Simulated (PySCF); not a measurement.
# Rf⁶⁴⁺, Rf⁶⁵⁺: ionisation energy in even-tempered 17s14p8d4f3g, part 2 of 2

Each state of rutherfordium is computed at each level; their differences give the ionisation energy. How far do the methods differ?

PySCF 2.14.0; even-tempered 17s14p8d4f3g, scalar relativity by spin-free X2C-1e. The scripts are equivalent inputs of a driver's runs.

**3. Rf⁶⁵⁺**

**UHF**

File input.py:

```python
from pyscf import gto, scf, dft, mp, cc
mol = gto.M(atom="Rf 0 0 0", charge=65, spin=3, symmetry="D2h",
            basis=gto.etbs([(0, 17, 11, 2.5), (1, 14, 14, 2.5), (2, 8, 14, 2.5), (3, 4, 59, 2.7), (4, 3, 88, 2.7)]),
            nucmod="G")
mf = scf.UHF(mol).sfx2c1e()
mf.irrep_nelec = {'Ag': (6, 6), 'B1g': (2, 1), 'B2g': (2, 1), 'B3g': (2, 1), 'B1u': (3, 3), 'B2u': (3, 3), 'B3u': (3, 3)}
mf.kernel()
```

Log:

```text
damping factor = 0
level_shift factor = 0
DIIS = <class 'pyscf.scf.diis.CDIIS'>
diis_start_cycle = 1
diis_space = 10
diis_damp = 0
SCF conv_tol = 1e-09
SCF conv_tol_grad = None
number electrons alpha = 21  beta = 18
cycle= 1 E= -34923.4264352552  delta_E= -0.00665  |g|= 0.0443  |ddm|= 0.0184
cycle= 2 E= -34923.4264678301  delta_E= -3.26e-05  |g|= 0.00353  |ddm|= 0.00127
cycle= 3 E= -34923.4264680385  delta_E= -2.08e-07  |g|= 6.33e-05  |ddm|= 0.00011
cycle= 4 E= -34923.4264680385  delta_E=    0  |g|= 6.78e-06  |ddm|= 1.28e-06
converged SCF energy = -34923.4264680385  <S^2> = 3.7501739  2S+1 = 4.000087
```

It used 25 s of CPU time after the integrals (shared host).

Orbital energies by shell (radii are means over both spins):

```
shell  electrons  mean orbital energy (eV)  spread (eV)  rms radius (bohr)
 1s α          1                 -161875.5            0             0.0125
 1s β          1                 -161875.2            0             0.0125
 2s α          1                  -35183.5            0             0.0507
 2s β          1                  -35172.9            0             0.0507
 2p α          3                  -28892.0            0             0.0497
 2p β          3                  -28879.9            0             0.0497
 3s α          1                  -12110.4            0              0.129
 3s β          1                  -12105.4            0              0.129
 3p α          3                  -10367.8            0              0.136
 3p β          3                  -10361.9            0              0.136
 3d α          5                   -9033.9       10.362              0.125
 3d β          5                   -9021.9        3.067              0.125
 4s α          1                   -5693.8            0              0.260
 4s β          1                   -5665.4            0              0.260
 4p α          3                   -5047.2            0              0.279
 4p β          3                   -5014.3            0              0.279
 4d α          3                   -4525.0            0              0.278
```

⟨S²⟩ = 3.750, ⟨L²⟩ = 12.00.

Spin-orbit constants on these orbitals (cm⁻¹; bare nucleus, screened nucleus, mean field): 4d 394800, 356900, 351000. To first order in LS coupling the lowest level has J = 3/2 and lies 87.0 eV below the centre of the term.

Spin-orbit coupling is strong in this species (close to jj coupling), so the high-spin LS determinant is a model state, not a physical level.

**LDA**

input.py, as changed from the run before:

```diff
@@ -4,3 +4,3 @@
             nucmod="G")
-mf = scf.UHF(mol).sfx2c1e()
+mf = dft.UKS(mol, xc="LDA,VWN").sfx2c1e()
 mf.irrep_nelec = {'Ag': (6, 6), 'B1g': (2, 1), 'B2g': (2, 1), 'B3g': (2, 1), 'B1u': (3, 3), 'B2u': (3, 3), 'B3u': (3, 3)}
```

Log:

```text
damping factor = 0
level_shift factor = 0
DIIS = <class 'pyscf.scf.diis.CDIIS'>
diis_start_cycle = 1
diis_space = 10
diis_damp = 0
SCF conv_tol = 1e-09
SCF conv_tol_grad = None
number electrons alpha = 21  beta = 18
XC functionals = LDA,VWN
    P. A. M. Dirac.,  Math. Proc. Cambridge Philos. Soc. 26, 376 (1930)
    F. Bloch.,  Z. Phys. 57, 545 (1929)
    S. H. Vosko, L. Wilk, and M. Nusair.,  Can. J. Phys. 58, 1200 (1980)
cycle= 1 E= -34908.8153366243  delta_E= -0.0518  |g|= 0.137  |ddm|= 0.0425
cycle= 2 E= -34908.8153549879  delta_E= -1.84e-05  |g|= 0.0131  |ddm|= 0.00153
cycle= 3 E= -34908.8153554091  delta_E= -4.21e-07  |g|= 0.000846  |ddm|= 0.000301
cycle= 4 E= -34908.8153554117  delta_E= -2.52e-09  |g|= 1.1e-05  |ddm|= 2.74e-05
cycle= 5 E= -34908.8153554117  delta_E= -2.18e-11  |g|= 3.62e-08  |ddm|= 5.09e-07
converged SCF energy = -34908.8153554117  <S^2> = 3.7500079  2S+1 = 4.000004
```

CPU time 1.4 s on a shared host, the integrals not counted.

**PBE**

input.py, as changed from the run before:

```diff
@@ -4,3 +4,3 @@
             nucmod="G")
-mf = dft.UKS(mol, xc="LDA,VWN").sfx2c1e()
+mf = dft.UKS(mol, xc="PBE").sfx2c1e()
 mf.irrep_nelec = {'Ag': (6, 6), 'B1g': (2, 1), 'B2g': (2, 1), 'B3g': (2, 1), 'B1u': (3, 3), 'B2u': (3, 3), 'B3u': (3, 3)}
```

Log:

```text
damping factor = 0
level_shift factor = 0
DIIS = <class 'pyscf.scf.diis.CDIIS'>
diis_start_cycle = 1
diis_space = 10
diis_damp = 0
SCF conv_tol = 1e-09
SCF conv_tol_grad = None
number electrons alpha = 21  beta = 18
XC functionals = PBE
    J. P. Perdew, K. Burke, and M. Ernzerhof.,  Phys. Rev. Lett. 77, 3865 (1996)
    J. P. Perdew, K. Burke, and M. Ernzerhof.,  Phys. Rev. Lett. 78, 1396 (1997)
    J. P. Perdew, K. Burke, and M. Ernzerhof.,  Phys. Rev. Lett. 77, 3865 (1996)
    J. P. Perdew, K. Burke, and M. Ernzerhof.,  Phys. Rev. Lett. 78, 1396 (1997)
cycle= 1 E= -34931.8669725377  delta_E= -0.0527  |g|= 0.0789  |ddm|= 0.0385
cycle= 2 E= -34931.8669751844  delta_E= -2.65e-06  |g|= 0.00225  |ddm|= 0.00158
cycle= 3 E= -34931.8669751989  delta_E= -1.45e-08  |g|= 0.000278  |ddm|= 0.000101
cycle= 4 E= -34931.8669751991  delta_E= -2.04e-10  |g|= 3.86e-06  |ddm|= 8.7e-06
converged SCF energy = -34931.8669751991  <S^2> = 3.7500176  2S+1 = 4.0000088
```

CPU time 1.7 s on a shared host, the integrals not counted.

**PBE0**

input.py, as changed from the run before:

```diff
@@ -4,3 +4,3 @@
             nucmod="G")
-mf = dft.UKS(mol, xc="PBE").sfx2c1e()
+mf = dft.UKS(mol, xc="PBE0").sfx2c1e()
 mf.irrep_nelec = {'Ag': (6, 6), 'B1g': (2, 1), 'B2g': (2, 1), 'B3g': (2, 1), 'B1u': (3, 3), 'B2u': (3, 3), 'B3u': (3, 3)}
```

Log:

```text
damping factor = 0
level_shift factor = 0
DIIS = <class 'pyscf.scf.diis.CDIIS'>
diis_start_cycle = 1
diis_space = 10
diis_damp = 0
SCF conv_tol = 1e-09
SCF conv_tol_grad = None
number electrons alpha = 21  beta = 18
XC functionals = PBE0
    C. Adamo and V. Barone.,  J. Chem. Phys. 110, 6158 (1999)
    M. Ernzerhof and G. E. Scuseria.,  J. Chem. Phys. 110, 5029 (1999)
cycle= 1 E= -34930.322658587  delta_E= -0.0305  |g|= 0.0521  |ddm|= 0.0297
cycle= 2 E= -34930.3226607009  delta_E= -2.11e-06  |g|= 0.00143  |ddm|= 0.000979
cycle= 3 E= -34930.3226607067  delta_E= -5.76e-09  |g|= 0.000164  |ddm|= 4.93e-05
cycle= 4 E= -34930.3226607068  delta_E= -8e-11  |g|= 5.41e-06  |ddm|= 4.75e-06
converged SCF energy = -34930.3226607068  <S^2> = 3.7500412  2S+1 = 4.0000206
```

CPU time 4.8 s on a shared host, the integrals not counted.

**r2SCAN**

input.py, as changed from the run before:

```diff
@@ -4,3 +4,3 @@
             nucmod="G")
-mf = dft.UKS(mol, xc="PBE0").sfx2c1e()
+mf = dft.UKS(mol, xc="R2SCAN").sfx2c1e()
 mf.irrep_nelec = {'Ag': (6, 6), 'B1g': (2, 1), 'B2g': (2, 1), 'B3g': (2, 1), 'B1u': (3, 3), 'B2u': (3, 3), 'B3u': (3, 3)}
```

Log:

```text
damping factor = 0
level_shift factor = 0
DIIS = <class 'pyscf.scf.diis.CDIIS'>
diis_start_cycle = 1
diis_space = 10
diis_damp = 0
SCF conv_tol = 1e-09
SCF conv_tol_grad = None
number electrons alpha = 21  beta = 18
XC functionals = R2SCAN
    J. W. Furness, A. D. Kaplan, J. Ning, J. P. Perdew, and J. Sun.,  J. Phys. Chem. Lett. 11, 8208-8215 (2020)
    J. W. Furness, A. D. Kaplan, J. Ning, J. P. Perdew, and J. Sun.,  J. Phys. Chem. Lett. 11, 9248-9248 (2020)
    J. W. Furness, A. D. Kaplan, J. Ning, J. P. Perdew, and J. Sun.,  J. Phys. Chem. Lett. 11, 8208-8215 (2020)
    J. W. Furness, A. D. Kaplan, J. Ning, J. P. Perdew, and J. Sun.,  J. Phys. Chem. Lett. 11, 9248-9248 (2020)
cycle= 1 E= -34930.1354354549  delta_E= -0.026  |g|= 0.0668  |ddm|= 0.0379
cycle= 2 E= -34930.1354381907  delta_E= -2.74e-06  |g|= 0.00258  |ddm|= 0.000465
cycle= 3 E= -34930.135438214  delta_E= -2.32e-08  |g|= 0.000362  |ddm|= 8.4e-05
cycle= 4 E= -34930.1354382144  delta_E= -4.15e-10  |g|= 4.85e-06  |ddm|= 9.91e-06
converged SCF energy = -34930.1354382144  <S^2> = 3.7500544  2S+1 = 4.0000272
```

It used 3.7 s of CPU time after the integrals (shared host).

**TPSSh**

input.py, as changed from the run before:

```diff
@@ -4,3 +4,3 @@
             nucmod="G")
-mf = dft.UKS(mol, xc="R2SCAN").sfx2c1e()
+mf = dft.UKS(mol, xc="TPSSH").sfx2c1e()
 mf.irrep_nelec = {'Ag': (6, 6), 'B1g': (2, 1), 'B2g': (2, 1), 'B3g': (2, 1), 'B1u': (3, 3), 'B2u': (3, 3), 'B3u': (3, 3)}
```

Log:

```text
damping factor = 0
level_shift factor = 0
DIIS = <class 'pyscf.scf.diis.CDIIS'>
diis_start_cycle = 1
diis_space = 10
diis_damp = 0
SCF conv_tol = 1e-09
SCF conv_tol_grad = None
number electrons alpha = 21  beta = 18
XC functionals = TPSSH
    V. N. Staroverov, G. E. Scuseria, J. Tao, and J. P. Perdew.,  J. Chem. Phys. 119, 12129 (2003)
cycle= 1 E= -34929.8628092548  delta_E= -0.0275  |g|= 0.0608  |ddm|= 0.0273
cycle= 2 E= -34929.8628114702  delta_E= -2.22e-06  |g|= 0.0023  |ddm|= 0.000497
cycle= 3 E= -34929.8628114858  delta_E= -1.56e-08  |g|= 0.000295  |ddm|= 5.57e-05
cycle= 4 E= -34929.862811486  delta_E= -2.4e-10  |g|= 4.01e-06  |ddm|= 7.89e-06
converged SCF energy = -34929.862811486  <S^2> = 3.7500344  2S+1 = 4.0000172
```

CPU time 7.1 s on a shared host, the integrals not counted.

**M06**

input.py, as changed from the run before:

```diff
@@ -4,3 +4,3 @@
             nucmod="G")
-mf = dft.UKS(mol, xc="TPSSH").sfx2c1e()
+mf = dft.UKS(mol, xc="M06").sfx2c1e()
 mf.irrep_nelec = {'Ag': (6, 6), 'B1g': (2, 1), 'B2g': (2, 1), 'B3g': (2, 1), 'B1u': (3, 3), 'B2u': (3, 3), 'B3u': (3, 3)}
```

Log:

```text
damping factor = 0
level_shift factor = 0
DIIS = <class 'pyscf.scf.diis.CDIIS'>
diis_start_cycle = 1
diis_space = 10
diis_damp = 0
SCF conv_tol = 1e-09
SCF conv_tol_grad = None
number electrons alpha = 21  beta = 18
XC functionals = M06
    Y. Zhao and D. G. Truhlar.,  Theor. Chem. Acc. 120, 215 (2008)
    Y. Zhao and D. G. Truhlar.,  Theor. Chem. Acc. 120, 215 (2008)
cycle= 1 E= -34930.8655929779  delta_E= -0.024  |g|= 0.177  |ddm|= 0.0282
cycle= 2 E= -34930.8655947795  delta_E= -1.8e-06  |g|= 0.00237  |ddm|= 0.000427
cycle= 3 E= -34930.8655947902  delta_E= -1.07e-08  |g|= 0.000286  |ddm|= 4.21e-05
cycle= 4 E= -34930.8655947905  delta_E= -2.69e-10  |g|= 1.03e-05  |ddm|= 7.05e-06
converged SCF energy = -34930.8655947905  <S^2> = 3.7500355  2S+1 = 4.0000177
```

It used 7.2 s of CPU time after the integrals (shared host).

**MP2 (outer shells)**

input.py, as changed from the run before:

```diff
@@ -4,4 +4,5 @@
             nucmod="G")
-mf = dft.UKS(mol, xc="M06").sfx2c1e()
+mf = scf.UHF(mol).sfx2c1e()
 mf.irrep_nelec = {'Ag': (6, 6), 'B1g': (2, 1), 'B2g': (2, 1), 'B3g': (2, 1), 'B1u': (3, 3), 'B2u': (3, 3), 'B3u': (3, 3)}
 mf.kernel()
+mp.UMP2(mf, frozen=14).kernel()
```

No log was kept for this step.

CPU time 3.3 s on a shared host, the integrals not counted.

With 11 electrons correlated, the MP2 correlation energy is -0.27927 hartree (-0.08117 same spin, -0.19809 opposite spin); the SCS form gives -0.26477. Largest pairs of shells: 4p-4p -0.1283, 4p-4d -0.0904, 4s-4p -0.0299, 4s-4d -0.0151, 4d-4d -0.0092.

Radial density 4πr²ρ of Rf⁶⁵⁺ at UHF, without picture-change correction:

```csv
r (bohr),density,spin density
0.000253,19.7,0.000
0.000426,33.6,0.000
0.000716,55.8,-0.001
0.00120,87.2,-0.001
0.00203,127,-0.002
0.00341,164,-0.002
0.00573,175,-0.001
0.00965,150,0.006
0.0162,139,0.078
0.0273,199,0.672
0.0459,185,3.525
0.0772,170,6.658
0.130,149,0.039
0.218,70.1,13.411
0.367,20.3,5.558
0.618,0.159,0.064
```

**4. Orbital energies side by side**

Highest occupied Hartree-Fock shell of each state: Rf⁶⁴⁺ 4d α at -4437.0 eV; Rf⁶⁵⁺ 4d α at -4525.0 eV.

**5. The energy differences**

Ionisation energy: Rf⁶⁴⁺ [Kr] 4d4 (5D) → Rf⁶⁵⁺ [Kr] 4d3 (4F).

| method | value (eV) | less the reference (eV) | CPU time, both states (s) |
| --- | --- | --- | --- |
| UHF | 4433.0 | -56.0 | 51 |
| LDA | 4434.1 | -54.9 | 2.9 |
| PBE | 4433.9 | -55.1 | 3.5 |
| PBE0 | 4434.2 | -54.8 | 9.8 |
| r2SCAN | 4433.9 | -55.1 | 7.5 |
| TPSSh | 4433.5 | -55.5 | 14 |
| M06 | 4434.3 | -54.7 | 14 |
| MP2 (outer shells) | 4433.0 | -56.0 | 57 |
| SCS-MP2 (outer shells) | 4432.8 | -56.2 | 57 |

Reference: 4489 ± 24 eV (theoretical estimate listed by NIST; NIST Atomic Spectra Database, ionization energies). Spin-orbit coupling is strong in these open shells (close to jj coupling). The scalar numbers leave it out, so it can dominate the gap to the real levels. For this ion Breit and QED terms and the two-electron picture change, all absent here, are large against electron correlation.

Times are CPU seconds on a shared host without the integrals; correlated rows include their Hartree-Fock run, whose time holds the symmetry-adapted start and any spin-orbit constants, while functionals begin from orbitals already made.

**6. Results**

What follows sums up all 2 parts.

| quantity | value |
| --- | --- |
| ionisation energy, Rf⁶⁴⁺ | UHF 4433.0, MP2 (outer shells) 4433.0 eV; reference 4489 ± 24 |

What this shows: The methods span 1.561 eV, from SCS-MP2 (outer shells) (4432.8) to M06 (4434.3). The reference is uncertain or not like for like (spin-orbit coupling or other relativistic terms), so no ranking of close methods is drawn. All values hold for this basis alone; no basis-set limit was taken.
